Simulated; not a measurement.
# interstitial F in MgO: molecular dynamics

Purpose: to see whether the interstitial stays in its void or moves on. The start is relaxed first. Runs: 200 steps of 6 fs under a Langevin thermostat at 900 K; 300 steps of 1.5 fs under a Nosé-Hoover thermostat at 1260 K. The host cell (Fm-3m) has 16 atoms, cell charge -1; the extra atom is the last.


Program: an electronic-structure code. Level of theory: DFT PBE, plane waves, PAW, scalar-relativistic, no spin polarisation. These are calculated values, not measurements.

### 1 The starting structure

The cell holds 17 atoms (FMg8O8): a = 5.904 Å, b = 5.904 Å, c = 5.904 Å, α = 60.00°, β = 60.00°, γ = 60.00°.

Its coordinates follow in the input file.

### 2 Relaxing the start

Input file input.yaml:

```yaml
accuracy: low
crystal:
  lattice:
    - [0.0, 4.1749, 4.1749]
    - [4.1749, 0.0, 4.1749]
    - [4.1749, 4.1749, 0.0]
  atoms:
    - { symbol: Mg, position: [0.0, 0.0, 0.0] }
    - { symbol: O, position: [0.25, 0.25, 0.25] }
    - { symbol: Mg, position: [0.0, 0.0, 0.5] }
    - { symbol: O, position: [0.25, 0.25, 0.75] }
    - { symbol: Mg, position: [0.0, 0.5, 0.0] }
    - { symbol: O, position: [0.25, 0.75, 0.25] }
    - { symbol: Mg, position: [0.0, 0.5, 0.5] }
    - { symbol: O, position: [0.25, 0.75, 0.75] }
    - { symbol: Mg, position: [0.5, 0.0, 0.0] }
    - { symbol: O, position: [0.75, 0.25, 0.25] }
    - { symbol: Mg, position: [0.5, 0.0, 0.5] }
    - { symbol: O, position: [0.75, 0.25, 0.75] }
    - { symbol: Mg, position: [0.5, 0.5, 0.0] }
    - { symbol: O, position: [0.75, 0.75, 0.25] }
    - { symbol: Mg, position: [0.5, 0.5, 0.5] }
    - { symbol: O, position: [0.75, 0.75, 0.75] }
    - { symbol: F, position: [0.1262539, 0.1172265, 0.6257827] }
total_charge: -1
basis:
  ecutwfc: 420.0
kpoints:
  mp_grid: { grid: [2, 2, 2] }
hamiltonian:
  xc: pbe
  pseudopotentials: { kind: paw, paw: { folder: soft_1 } }
scf:
  occupations: { method: fermi_dirac, width: 0.05 }
  lower_state_search: "off"
relax:
  f_tol: 0.08
  max_steps: 25
  adjacent_minimum: "off"
output:
  write_density: true
  write_potential: true
  elf: true
  volumetric_format: npy
```

On the command line:

```sh
dft run input.yaml --threads 1 --pin off --max-ram 3072MiB --backend cpu --events-out ev --progress --plain --runs-dir out
```

The program printed (excerpt; [...] marks lines left out):

```text
Warning: RAYON_NUM_THREADS=1 ignored (pool sized by the plan → 1); use --threads N
[...]
Pseudopotentials: kind: paw
Pseudopotential: Mg, paw, valence charge 10, recommended cutoff 420 eV (normal), <dir>
Pseudopotential: O, paw, valence charge 6, recommended cutoff 420 eV (normal), <dir>
Pseudopotential: F, paw, valence charge 7, recommended cutoff 420 eV (normal), <dir>
Functional definition: PBE
[...]
Crystal: 17 atoms, lattice volume = 145.535 Å³
Basis set: ecut = 420 eV, 2741 PW (Γ), exchange–correlation on 80×80×80 points (8 copies of the dense FFT grid, shifted against one another)
Bands: 85, of which v1, the nominal top of the filled ones, is band 68 counted from 1 (67 counted from 0)
Symmetry: 1 space group operations
Space group: P1 (ITA 1), of the structure as read, at distance tolerance 5.3e-5 Å
k-points: 8
[...]
SCF iter   1: F=—  HF=-20741.565963 eV  |F-HF|=—  |Δ(HF+E_count)|=         —  Δρ=1.01e-1  dr2=1.58e1  ethr=3.10e-3  ⟨swp⟩=6.0  Hψ=2902  notcnv=0  defer=3
[...]
relax step   1: F+E_penalty+E_count = -20739.11502846 eV  Δ(F+E_penalty+E_count) = +0.000e0 eV  max|allowed force component| = 5.984e0 eV/Å  Δτ_max = 0.0000 Å  (8 SCF iters, dr2 threshold 1.00e-4 eV, accepted)
[...]
relax step   4: F+E_penalty+E_count = -20743.34103192 eV  Δ(F+E_penalty+E_count) = -5.706e-2 eV  max|allowed force component| = 2.261e-1 eV/Å  Δτ_max = 0.0195 Å  (4 SCF iters, dr2 threshold 1.99e-5 eV, accepted)
[...]
relax step   5: F+E_penalty+E_count = -20743.34230414 eV  Δ(F+E_penalty+E_count) = -1.272e-3 eV  max|allowed force component| = 1.593e-1 eV/Å  Δτ_max = 0.0183 Å  (4 SCF iters, dr2 threshold 8.08e-6 eV, accepted)
[...]
SCF iter   5: F=—  HF=-20743.351987 eV  |F-HF|=—  |Δ(HF+E_count)|=   5.74e-7  Δρ=1.38e-5  dr2=1.63e-7  ethr=7.35e-11  ⟨swp⟩=9.0  Hψ=4616  notcnv=0
```

### 3 The output, continued: start relaxed

The log, continued (excerpt; [...] marks lines left out):

```text
SCF iter   6: F=-20743.351987 eV  HF=-20743.351987 eV  |F-HF|=1.14e-9  |Δ(HF+E_count)|=   9.28e-9  Δρ=3.61e-6  dr2=1.10e-8  ethr=7.35e-11  ⟨swp⟩=7.5  Hψ=3916  notcnv=0
[...]
relax step   6: F+E_penalty+E_count = -20743.35198706 eV  Δ(F+E_penalty+E_count) = -9.683e-3 eV  max|allowed force component| = 9.036e-3 eV/Å  Δτ_max = 0.0153 Å  (6 SCF iters, accepted)
NSCF: frozen V_eff on 8 k-points
[...]
SCF converged after 6 iterations
Free energy (F): -20743.351987 eV
[...]
E sigma→0 (E₀):  -20743.351987 eV
Fermi energy:    12.323626 eV
[...]
--- Forces (eV/Å), atoms counted from 1 ---
  atom   1  Mg     0.00344984     0.00270016    -0.00247605
  atom   2  O     -0.00903397    -0.00701091     0.00614260
  atom   3  Mg    -0.00136117    -0.00199973    -0.00138673
  atom   4  O      0.00623572     0.00816924     0.00632646
  atom   5  Mg     0.00609374    -0.00557754    -0.00460220
[...]
    - { symbol: Mg, position: [-0.0015033788325934938, 0.5042535479159871, 0.49846605815143524] }
    - { symbol: O, position: [0.26609583729295616, 0.7015121079225645, 0.7660723769138984] }
    - { symbol: Mg, position: [0.49767375829592575, 0.006742364650548532, -0.002353824933987364] }
    - { symbol: O, position: [0.7506002223794823, 0.2479733030470161, 0.2505735925936557] }
    - { symbol: Mg, position: [0.5048567771232404, -0.0020893932908960244, 0.4984612087072621] }
    - { symbol: O, position: [0.7020459240726538, 0.26560999833055216, 0.7660436618580002] }
    - { symbol: Mg, position: [0.49770723170885467, 0.49716545395552625, -0.002321107272588663] }
    - { symbol: O, position: [0.7505634213325522, 0.7500608826821441, 0.25053750204761593] }
    - { symbol: Mg, position: [0.49769213005962715, 0.4971576719772484, 0.5071905488620134] }
    - { symbol: O, position: [0.7505786704815457, 0.7500727869759013, 0.7485225421785422] }
    - { symbol: F, position: [0.12507714888736043, 0.12451145854664969, 0.6250471628630137] }
```

Wall time 35 s (1 thread of Arm Neoverse V1, shared host); peak memory 0.42 GiB.

The steps of the relaxation:

| step | energy from step 1 (eV/cell) | largest force component (eV/Å) |
| --- | --- | --- |
| 1 | 0.0000 | 5.9840 |
| 2 | -3.7555 | 1.4179 |
| 3 | -4.1689 | 0.5639 |
| 4 | -4.2260 | 0.2261 |
| 5 | -4.2273 | 0.1593 |
| 6 | -4.2370 | 0.0090 |

Step 1 is the start.

The largest move, 0.23 Å, is shared by several atoms, O8 among them.

### 4 Run 1

200 steps of 6 fs under a Langevin thermostat at 900 K, from the relaxed start.

Input file input.yaml:

```yaml
accuracy: low
crystal:
  lattice:
    - [0.0, 4.1749, 4.1749]
    - [4.1749, 0.0, 4.1749]
    - [4.1749, 4.1749, 0.0]
  atoms:
    - { symbol: Mg, position: [-0.00150819, -0.00208941, 0.00482502] }
    - { symbol: O, position: [0.26606913, 0.26561184, 0.20201774] }
    - { symbol: Mg, position: [-0.00151962, -0.00209105, 0.49845099] }
    - { symbol: O, position: [0.26605715, 0.26559476, 0.76603266] }
    - { symbol: Mg, position: [0.00721508, 0.4971584, -0.00233463] }
    - { symbol: O, position: [0.2485526, 0.75007178, 0.2505512] }
    - { symbol: Mg, position: [-0.00150338, 0.50425355, 0.49846606] }
    - { symbol: O, position: [0.26609584, 0.70151211, 0.76607238] }
    - { symbol: Mg, position: [0.49767376, 0.00674236, -0.00235382] }
    - { symbol: O, position: [0.75060022, 0.2479733, 0.25057359] }
    - { symbol: Mg, position: [0.50485678, -0.00208939, 0.49846121] }
    - { symbol: O, position: [0.70204592, 0.26561, 0.76604366] }
    - { symbol: Mg, position: [0.49770723, 0.49716545, -0.00232111] }
    - { symbol: O, position: [0.75056342, 0.75006088, 0.2505375] }
    - { symbol: Mg, position: [0.49769213, 0.49715767, 0.50719055] }
    - { symbol: O, position: [0.75057867, 0.75007279, 0.74852254] }
    - { symbol: F, position: [0.12507715, 0.12451146, 0.62504716] }
total_charge: -1
basis:
  ecutwfc: 420.0
kpoints:
  mp_grid: { grid: [2, 2, 2] }
hamiltonian:
  xc: pbe
  pseudopotentials: { kind: paw, paw: { folder: soft_1 } }
scf:
  occupations: { method: fermi_dirac, width: 0.05 }
  lower_state_search: "off"
  max_iter: 66
md:
  timestep: 6
  n_steps: 200
  ensemble: nvt_langevin
  temperature: 900.0
  initial_velocities: maxwell_boltzmann
  seed: 514043
  friction: 0.005
```

On the command line:

```sh
dft run input.yaml --threads 1 --pin off --max-ram 3072MiB --backend cpu --events-out ev --progress --plain --runs-dir out
```

The program printed (excerpt; [...] marks lines left out):

```text
Warning: md: disabling space-group detection — thermal motion breaks the input geometry's symmetry, so no spatial operation reduces the k-mesh or symmetrises the density; time reversal is kept, so that k and −k are solved as one point where they differ and the mesh holds both, and exact [...]
Warning: RAYON_NUM_THREADS=1 ignored (pool sized by the plan → 1); use --threads N
[...]
Pseudopotentials: kind: paw
Pseudopotential: Mg, paw, valence charge 10, recommended cutoff 420 eV (normal), <dir>
Pseudopotential: O, paw, valence charge 6, recommended cutoff 420 eV (normal), <dir>
Pseudopotential: F, paw, valence charge 7, recommended cutoff 420 eV (normal), <dir>
Functional definition: PBE
[...]
Crystal: 17 atoms, lattice volume = 145.535 Å³
Basis set: ecut = 420 eV, 2741 PW (Γ), exchange–correlation on 80×80×80 points (8 copies of the dense FFT grid, shifted against one another)
Bands: 85, of which v1, the nominal top of the filled ones, is band 68 counted from 1 (67 counted from 0)
Symmetry: 1 space group operations
k-points: 8
[...]
SCF iter   1: F=—  HF=-20746.608297 eV  |F-HF|=—  |Δ(HF+E_count)|=         —  Δρ=1.06e-1  dr2=1.62e1  ethr=3.10e-3  ⟨swp⟩=6.0  Hψ=2862  notcnv=0  defer=3
[...]
md step     0: t =     0.00 fs  T =   847.1 K  F+E_penalty+E_count = -20743.35198706 eV  E_kin = 1.861344 eV  (10 SCF iters)
[...]
md step     3: t =    18.00 fs  T =   332.3 K  F+E_penalty+E_count = -20742.05263131 eV  E_kin = 0.730125 eV  (7 SCF iters)
[...]
md step     6: t =    36.00 fs  T =   450.1 K  F+E_penalty+E_count = -20742.40648258 eV  E_kin = 0.988976 eV  (8 SCF iters)
[...]
md step     9: t =    54.00 fs  T =   465.7 K  F+E_penalty+E_count = -20742.08702474 eV  E_kin = 1.023335 eV  (8 SCF iters)
[...]
md step    12: t =    72.00 fs  T =   562.1 K  F+E_penalty+E_count = -20742.07208000 eV  E_kin = 1.235147 eV  (8 SCF iters)
md step    13: t =    78.00 fs  T =   620.4 K  F+E_penalty+E_count = -20742.12680684 eV  E_kin = 1.363283 eV  (7 SCF iters)
```

### 5 The log goes on: dynamics from the start

The log, continued (excerpt; [...] marks lines left out):

```text
md step    14: t =    84.00 fs  T =   532.1 K  F+E_penalty+E_count = -20741.90454666 eV  E_kin = 1.169286 eV  (8 SCF iters)
[...]
md step    30: t =   180.00 fs  T =   546.2 K  F+E_penalty+E_count = -20742.17118877 eV  E_kin = 1.200234 eV  (9 SCF iters)
[...]
md step    46: t =   276.00 fs  T =   694.8 K  F+E_penalty+E_count = -20741.78892755 eV  E_kin = 1.526858 eV  (8 SCF iters)
[...]
md step    62: t =   372.00 fs  T =   478.7 K  F+E_penalty+E_count = -20741.31491528 eV  E_kin = 1.051806 eV  (8 SCF iters)
[...]
md step   199: t =  1194.00 fs  T =   902.0 K  F+E_penalty+E_count = -20741.35261376 eV  E_kin = 1.982097 eV  (8 SCF iters)
[...]
md step   200: t =  1200.00 fs  T =   883.8 K  F+E_penalty+E_count = -20741.31945518 eV  E_kin = 1.942021 eV  (9 SCF iters)
SCF converged after 9 iterations
Free energy (F): -20741.319455 eV
[...]
E sigma→0 (E₀):  -20741.319455 eV
Fermi energy:    12.678502 eV
[...]
--- Forces (eV/Å), atoms counted from 1 ---
  atom   1  Mg    -0.79466492    -2.31933862     0.88928913
  atom   2  O     -1.46922355    -1.15017294    -0.95580869
  atom   3  Mg    -0.20395500     0.39753855     0.26230793
  atom   4  O     -0.63172787    -0.08334257    -3.11463437
  atom   5  Mg     0.19826748     1.58627574     2.70214443
  atom   6  O      0.88047779    -1.24195635     0.92138249
  atom   7  Mg     0.01523659    -0.38731161     1.17163712
  atom   8  O     -0.16137311     0.69546672    -0.46107320
[...]
--- MD trajectory: 200 steps, t = 0.0 → 1200.0 fs ---
  final state: T = 883.8 K   F+E_penalty+E_count = -20741.31945518 eV   E_kin = 1.942021 eV
```

Wall time 18 min (1 thread of Arm Neoverse V1, shared host); peak memory 0.47 GiB.

### 6 What the atoms did

The trajectory, every 15 steps (energies from step 0); msd is the mean square displacement from the start, the centre of mass held:

| time (fs) | T (K) | potential energy change (meV/atom) | msd O (Å²) | msd Mg (Å²) | msd F (Å²) |
| --- | --- | --- | --- | --- | --- |
| 0.0 | 847 | 0.0 | 0.000 | 0.000 | 0.000 |
| 90.0 | 665 | 69.6 | 0.010 | 0.023 | 0.017 |
| 180.0 | 546 | 69.5 | 0.021 | 0.013 | 0.057 |
| 270.0 | 723 | 88.6 | 0.021 | 0.020 | 0.052 |
| 360.0 | 670 | 96.3 | 0.024 | 0.027 | 0.003 |
| 450.0 | 657 | 82.0 | 0.019 | 0.021 | 0.026 |
| 540.0 | 606 | 100.5 | 0.033 | 0.019 | 0.022 |
| 630.0 | 712 | 78.6 | 0.023 | 0.021 | 0.032 |
| 720.0 | 568 | 140.4 | 0.037 | 0.041 | 0.024 |
| 810.0 | 859 | 134.0 | 0.041 | 0.028 | 0.052 |
| 900.0 | 763 | 126.3 | 0.042 | 0.021 | 0.001 |
| 990.0 | 913 | 114.9 | 0.022 | 0.027 | 0.015 |
| 1080.0 | 902 | 126.4 | 0.030 | 0.029 | 0.057 |
| 1170.0 | 746 | 124.9 | 0.040 | 0.025 | 0.024 |
| 1200.0 | 884 | 119.6 | 0.031 | 0.030 | 0.048 |

time (fs), T (K) and a bar:
```
      0.0        847 ###################
     54.0        466 #
    102.0        482 ##
    156.0        718 #############
    210.0        439 
    258.0        810 #################
    312.0        609 ########
    366.0        563 ######
    420.0        622 ########
    468.0        659 ##########
    522.0        729 #############
    576.0        903 #####################
    624.0        631 #########
    678.0        814 #################
    732.0        678 ###########
    780.0        943 #######################
    834.0        872 ####################
    888.0        771 ###############
    942.0       1099 ##############################
    990.0        913 ######################
   1044.0        885 ####################
   1098.0        929 ######################
   1146.0        734 #############
   1200.0        884 ####################
```

Maxima of the velocity power spectrum (cm⁻¹, relative height; resolution about 56 cm⁻¹): 200 (81), 270 (100), 380 (75), 430 (78), 500 (71), 560 (75), 620 (68), 870 (32), 920 (56).

### 7 Frames from the trajectory

Extended XYZ, with forces in eV/Å:

```xyz
17
Lattice="0.000 4.175 4.175 4.175 0.000 4.175 4.175 4.175 0.000" Properties=species:S:1:pos:R:3:forces:R:3 pbc="T T T" time_fs=198.0 T=587 dE=1.1849
Mg   -0.156    0.085   -0.133    0.338   -0.108   -0.611
O     2.007    1.988    2.064   -0.367   -1.158    0.912
Mg    2.089    1.995   -0.098   -0.513    1.302    0.453
O     4.167    4.256    2.232    0.183    1.151   -0.097
Mg    1.955    0.074    1.902    0.198   -1.073    1.635
O     4.066    2.112    4.130    1.002   -0.483    0.429
Mg    4.101    2.138    1.875   -0.222    0.525    1.288
O     6.063    4.370    3.742    0.048    0.660    0.221
Mg    0.138    2.081    2.045   -1.413    0.019    0.512
O     2.046    4.095    4.197   -0.080    1.028   -1.006
Mg    2.112    4.295    2.223   -0.332   -0.671   -0.429
O     4.314    6.247    4.073   -0.667   -0.606   -0.504
Mg    2.080    2.039    4.129   -0.253    0.279   -0.447
O     4.204    4.168    6.200    0.096    0.196    0.001
Mg    4.222    4.184    4.210    0.279   -0.123   -1.101
O     6.132    6.279    6.328    0.823   -0.414   -1.322
F     2.885    3.333    0.900    0.880   -0.525    0.065
17
Lattice="0.000 4.175 4.175 4.175 0.000 4.175 4.175 4.175 0.000" Properties=species:S:1:pos:R:3:forces:R:3 pbc="T T T" time_fs=402.0 T=719 dE=1.2212
Mg   -0.100    0.113   -0.263   -0.064    0.128    0.453
O     1.950    2.096    2.141    0.177    0.446   -0.807
Mg    1.979    2.312   -0.276    0.727   -0.620   -0.714
O     4.178    4.554    1.961   -0.166   -0.473   -0.919
Mg    1.990    0.204    1.897   -0.263   -0.216   -2.948
O     4.247    2.214    3.929   -2.118    0.478    0.849
Mg    4.053    2.211    1.951   -0.701    0.845   -1.177
O     5.976    4.467    3.625    1.428   -0.901    3.784
Mg    0.053    2.297    1.848   -0.279   -0.255    0.119
O     1.950    4.401    3.854    0.650   -0.638    1.965
Mg    2.038    4.434    1.971   -0.307    0.393   -0.593
O     4.168    6.301    3.779   -0.597    1.331    0.707
Mg    1.988    2.244    3.999   -0.551   -0.399    0.044
O     4.182    4.429    5.954   -0.896   -1.587    0.364
Mg    4.099    4.339    3.888   -0.047    0.684    0.186
O     6.030    6.431    6.002    1.613    0.642   -0.307
F     2.887    3.340    0.866    1.393    0.144   -1.006
17
Lattice="0.000 4.175 4.175 4.175 0.000 4.175 4.175 4.175 0.000" Properties=species:S:1:pos:R:3:forces:R:3 pbc="T T T" time_fs=600.0 T=675 dE=1.4917
Mg   -0.702    0.383   -0.126    0.131   -1.244    0.523
O     1.381    2.302    2.229   -1.080    0.348    0.779
Mg    1.325    2.479    0.008    0.040   -0.316   -1.777
O     3.597    4.701    2.257    0.305   -1.737   -1.015
Mg    1.515    0.510    1.950   -1.157   -2.014    1.167
O     3.528    2.476    4.175    0.021   -0.353    0.028
Mg    3.603    2.584    2.208    0.460   -0.078   -0.607
O     5.505    4.569    3.934   -0.146    0.178    0.099
Mg   -0.597    2.359    2.012   -0.475    1.011    0.839
O     1.367    4.581    4.142    0.788    0.430    0.191
Mg    1.322    4.371    2.061    1.200    0.788    0.433
O     3.834    6.686    3.905   -0.191   -0.238    0.027
Mg    1.535    2.342    4.249   -1.068    0.598   -1.348
O     3.544    4.598    6.145   -0.538    0.009    0.261
Mg    3.486    4.826    4.158    0.743   -0.958   -0.572
O     5.655    6.417    6.178   -0.460    1.440    1.113
F     2.496    3.347    0.997    1.429    2.135   -0.141
17
Lattice="0.000 4.175 4.175 4.175 0.000 4.175 4.175 4.175 0.000" Properties=species:S:1:pos:R:3:forces:R:3 pbc="T T T" time_fs=798.0 T=992 dE=1.8287
Mg   -0.913    0.476    0.091    0.625    1.810   -2.365
O     0.805    2.617    2.163    1.329   -0.137    0.202
Mg    1.054    2.711    0.227    0.538    0.014   -0.833
O     3.469    4.739    2.541   -0.813    0.889    0.760
Mg    1.073    0.501    2.127    0.992    1.219    1.889
O     3.146    2.548    4.286    0.483    0.266    0.039
Mg    3.283    2.627    2.214    0.862   -0.658    2.092
O     5.188    4.927    4.311   -0.381   -0.827   -0.479
Mg   -1.067    2.466    2.182    0.622    0.337   -0.334
O     1.183    4.629    4.363   -0.976    1.304   -1.329
Mg    1.131    4.774    2.077   -0.538   -0.517    1.558
O     3.330    6.832    4.005   -0.655   -1.688    0.727
Mg    1.015    2.664    4.211    1.192   -0.622   -0.885
O     3.066    4.867    6.413    1.147   -0.513   -0.334
Mg    3.166    4.724    4.433    0.708    0.440   -1.300
O     5.358    6.830    6.359   -1.315   -0.682    0.543
F     2.402    3.725    1.242   -3.821   -0.633    0.049
17
Lattice="0.000 4.175 4.175 4.175 0.000 4.175 4.175 4.175 0.000" Properties=species:S:1:pos:R:3:forces:R:3 pbc="T T T" time_fs=1002.0 T=770 dE=2.0812
Mg   -1.349    0.199   -0.027    0.342    1.302   -0.150
O     0.827    2.244    2.354   -2.709    0.280    1.284
Mg    0.720    2.516    0.303   -1.865   -2.648   -3.524
O     2.883    4.678    2.456   -0.776    0.296   -1.853
Mg    0.568    0.394    2.231    0.985   -1.301   -0.486
O     2.980    2.306    4.157   -1.636    0.712    2.069
Mg    2.734    2.451    2.200    2.052   -0.648    0.003
O     4.815    4.610    4.082   -1.047    1.087   -0.625
Mg   -1.304    2.504    2.177   -0.033   -1.454    0.726
O     0.681    4.571    4.372    0.748   -0.912   -0.144
Mg    0.787    4.517    2.368   -0.253    1.053   -0.209
O     2.974    6.496    4.211    0.749    1.143   -0.891
Mg    0.908    2.389    4.402   -1.488   -0.639   -1.130
O     2.920    4.486    6.286   -0.335   -0.666    0.370
Mg    2.839    4.640    4.261    0.652   -0.809    1.618
O     4.811    6.525    6.348    1.439    0.966    0.331
F     1.716    3.555    1.127    3.175    2.239    2.612
17
Lattice="0.000 4.175 4.175 4.175 0.000 4.175 4.175 4.175 0.000" Properties=species:S:1:pos:R:3:forces:R:3 pbc="T T T" time_fs=1200.0 T=884 dE=2.0325
Mg   -1.335    0.513    0.265   -0.795   -2.319    0.889
O     0.807    2.259    2.632   -1.469   -1.150   -0.956
Mg    0.876    2.384    0.280   -0.204    0.398    0.262
O     2.944    4.636    2.741   -0.632   -0.083   -3.115
Mg    0.628    0.146    2.335    0.198    1.586    2.702
O     2.738    2.450    4.469    0.880   -1.242    0.921
Mg    2.885    2.251    2.369    0.015   -0.387    1.172
O     4.699    4.423    4.555   -0.161    0.696   -0.461
Mg   -1.261    2.440    2.337    0.419   -1.072    1.124
O     0.667    4.360    4.609    0.139    1.395   -1.084
Mg    0.829    4.345    2.543    0.295   -0.208   -1.229
O     3.062    6.446    4.218   -1.517   -1.029    0.643
Mg    0.678    2.236    4.546    0.442   -0.473   -0.376
O     2.723    4.441    6.682    0.592   -0.015   -1.037
Mg    2.702    4.404    4.518    1.679    1.093    1.013
O     4.889    6.462    6.639   -0.003   -0.075   -0.258
F     2.010    3.343    1.350    0.121    2.887   -0.210
```

On run 1: Against a set 900 K the second half averages 839 K with a spread of 135 K (in equilibrium 17 atoms would scatter by about 178 K, over a far longer run). A step of 6 fs is long for atoms as light as 16 u, and this run prints no conserved energy by which to check it. The farthest move is 0.35 Å, against a mean nearest distance of 1.9 Å at the start: no atom has changed site so far. The interstitial F17 strays up to 0.32 Å from where this run began and ends 0.24 Å from it (the host's drift taken out), so it has kept its site.

(Continued in part 2 of 2.)
